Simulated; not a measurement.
# CH₂BClOS: reading failed and doubtful runs

Aim: try 3 inputs for CH₂BClOS as typed, read how each ends, and find what has to change.

The runs use an electronic-structure code, Gaussian basis; the settings change from run to run.

### Step 1. The geometry

The structure was relaxed beforehand with PBE0-D4 in a triple-zeta def2 set.

SMILES `OB(Cl)C=S`, 7 atoms, charge 0, spin multiplicity 1.

Atoms are counted from 1 here; the program's logs count them from 0.

Bond lengths: O1–B2 1.336 Å, O1–H6 0.973 Å, B2–Cl3 1.753 Å, B2–C4 1.581 Å, C4–S5 1.613 Å, C4–H7 1.091 Å. Angles: B2–O1–H6 109.2°, O1–B2–Cl3 119.9°, O1–B2–C4 120.6°, Cl3–B2–C4 119.6°, B2–C4–S5 120.3°, B2–C4–H7 120.1°, S5–C4–H7 119.6°.

Geometry (Å):

```
atom    x (Å)    y (Å)    z (Å)
  O1  -0.1965   0.0160   1.5634
  B2   0.1329  -0.5645   0.4065
 Cl3   0.6652  -2.2347   0.3882
  C4   0.0475   0.2415  -0.9507
  S5  -0.4395   1.7792  -0.9560
  H6  -0.4668   0.9351   1.3940
  H7   0.3184  -0.2406  -1.8912
```

### Step 2. Try 1

The input, in.yaml:

```yaml
crystal:
  periodic: [false, false, false]
  atoms:
    - {symbol: O, position_ang: [-0.196461, 0.016017, 1.563432]}
    - {symbol: B, position_ang: [0.132939, -0.564544, 0.406506]}
    - {symbol: Cl, position_ang: [0.665170, -2.234737, 0.388189]}
    - {symbol: C, position_ang: [0.047513, 0.241535, -0.950679]}
    - {symbol: S, position_ang: [-0.439500, 1.779168, -0.956038]}
    - {symbol: H, position_ang: [-0.466794, 0.935094, 1.393984]}
    - {symbol: H, position_ang: [0.318433, -0.240632, -1.891193]}
basis:
  gaussian: {orbitals: cc-pVTZ}
total_charge: -2
hamiltonian: {xc: {name: r2SCAN50}, dispersion: d4}
accuracy: high
```

Command:

```sh
$ dft run in.yaml --threads 2 --pin off --events-out ev --progress --plain --max-ram 4352MiB
```

What it wrote:

```text
Functional definition: r2SCAN50
  name "r2SCAN50"
  cite "Bursch, Neugebauer, Ehlert & Grimme, J. Chem. Phys. 156, 134105 (2022) doi:10.1063/5.0086040"
  cite "Furness, Kaplan, Ning, Perdew & Sun, J. Phys. Chem. Lett. 11, 8208 (2020) doi:10.1021/acs.jpclett.0c02405"
  cite "Furness, Kaplan, Ning, Perdew & Sun, J. Phys. Chem. Lett. 11, 9248 (2020) doi:10.1021/acs.jpclett.0c03077"
  parent r2scan
  parameter a = 0.5
  parameter k0 = 0.174
  parameter k1 = 0.065
  parameter a1 = 4.9479
  exchange = (1 - a)*r2scan_x(k0 = k0, k1 = k1, a1 = a1) + a*exact_x
  correlation = r2scan_c
3188 factors; integrals over basis functions are off by at most 3.8e-9 eV
mean field evaluation 1: about -27143.3114 eV, gradient 3.2e1 eV
mean field evaluation 2: about -27141.6616 eV, gradient 4.3e1 eV
mean field evaluation 4: about -27146.6242 eV, gradient 2.0e0 eV
mean field evaluation 8: about -27146.8348 eV, gradient 2.2e-1 eV
mean field evaluation 16: about -27146.8350 eV, gradient 3.1e-4 eV
mean field -27146.83497576 eV, -997.6277845734 hartree, gradient 2.6e-8 eV, S^2 0.000000; 0 other end points of the search recorded, 0 dependent functions left out
reference -27146.83497615 eV, -997.6277845879 hartree; 28, 28 occupied and 158, 158 virtual orbitals, 3188 factors
Total energy: -27146.90853205 eV, -997.6304877173 hartree
```

Wall time 26 s (2 threads of Arm Neoverse V1, shared host); peak memory 1 GiB.

What is wrong: The run converged, but a converged run isn't a right one. The charge is far from anything that the molecule holds. It asks for charge -2; the species has 0. Its energy belongs to another ion. To mend it, type the charge that the molecule really has.

### Step 3. Try 2

The input, in.yaml:

```yaml
crystal:
  periodic: [false, false, false]
  atoms:
    - {symbol: O, position_ang: [-0.196461, 0.016017, 1.563432]}
    - {symbol: B, position_ang: [0.132939, -0.564544, 0.406506]}
    - {symbol: Cl, position_ang: [0.665170, -2.234737, 0.388189]}
    - {symbol: h, position_ang: [0.047513, 0.241535, -0.950679]}
    - {symbol: S, position_ang: [-0.439500, 1.779168, -0.956038]}
    - {symbol: H, position_ang: [-0.466794, 0.935094, 1.393984]}
    - {symbol: H, position_ang: [0.318433, -0.240632, -1.891193]}
basis:
  gaussian: {orbitals: def2-mTZVP, final_grid: {core_spheres: 5, valence_spheres: 4, degree: 11}}
total_charge: 1
magnetization: {spin_polarized: true, initial_magnetization: 1}
hamiltonian: {xc: {name: PBEsol}}
output: {forces: true}
```

The command is unchanged.

What it wrote:

```text
Error: YAML parse error: error: line 7 column 16: `h` is not an element symbol (H … Og, case-exact)
 --> <input>:7:16
  |
5 |     - {symbol: B, position_ang: [0.132939, -0.564544, 0.406506]}
6 |     - {symbol: Cl, position_ang: [0.665170, -2.234737, 0.388189]}
7 |     - {symbol: h, position_ang: [0.047513, 0.241535, -0.950679]}
  |                ^ `h` is not an element symbol (H … Og, case-exact)
8 |     - {symbol: S, position_ang: [-0.439500, 1.779168, -0.956038]}
9 |     - {symbol: H, position_ang: [-0.466794, 0.935094, 1.393984]}
  |
```

Wall time 0.05 s (2 threads of Arm Neoverse V1, shared host).

**Diagnosis.** The program refused the input. An element symbol is wrong. It also asks for charge 1 and multiplicity 2, another species or state than the molecule above. Fix: correct the symbol, and set charge and spin to those of the species named.

### Step 4. Try 3

The input, in.yaml:

```yaml
crystal:
  periodic: [true, true, true]
  atoms:
    - {symbol: O, position_ang: [-0.196461, 0.016017, 1.563432]}
    - {symbol: B, position_ang: [0.132939, -0.564544, 0.406506]}
    - {symbol: Cl, position_ang: [0.665170, -2.234737, 0.388189]}
    - {symbol: C, position_ang: [0.047513, 0.241535, -0.950679]}
    - {symbol: S, position_ang: [-0.439500, 1.779168, -0.956038]}
    - {symbol: H, position_ang: [-0.466794, 0.935094, 1.393984]}
    - {symbol: H, position_ang: [0.318433, -0.240632, -1.891193]}
basis:
  gaussian: {orbitals: pcseg-2}
hamiltonian: {xc: {name: PBE}, dispersion: d3bj}
accuracy: high
output: {forces: true}
```

Launched as before.

What it wrote:

```text
Error: YAML parse error: error: line 2 column 3: crystal: missing field `lattice` (a structure is typed as `lattice` and `atoms`, a molecule's as `atoms` in Å alone, or read from a run's directory, `checkpoint`)
 --> <input>:2:3
  |
1 | crystal:
2 |   periodic: [true, true, true]
  |   ^ crystal: missing field `lattice` (a structure is typed as `lattice` and `atoms`, a molecule's as `atoms` in Å alone, or read from a run's directory, `checkpoint`)
3 |   atoms:
4 |     - {symbol: O, position_ang: [-0.196461, 0.016017, 1.563432]}
  |
```

It took 0.05 s on 2 threads of Arm Neoverse V1, shared host.

What is wrong: The program refused the input. The molecule is marked periodic without a cell. Fix: set periodic to false, or give a lattice.

### Step 5. How the tries ended

```
try              level      ended                                                    cause    time
  1   r2SCAN50/cc-pVTZ  converged  the charge is far from anything that the molecule holds    26 s
  2  PBEsol/def2-mTZVP    refused                               an element symbol is wrong  0.05 s
  3        PBE/pcseg-2    refused           the molecule is marked periodic without a cell  0.05 s
```

1 converged, 2 refused. A refusal costs next to no computing time. The dangerous case is the input that converges on a wrong geometry, charge, spin, basis or grid: often only a look at the input shows it.
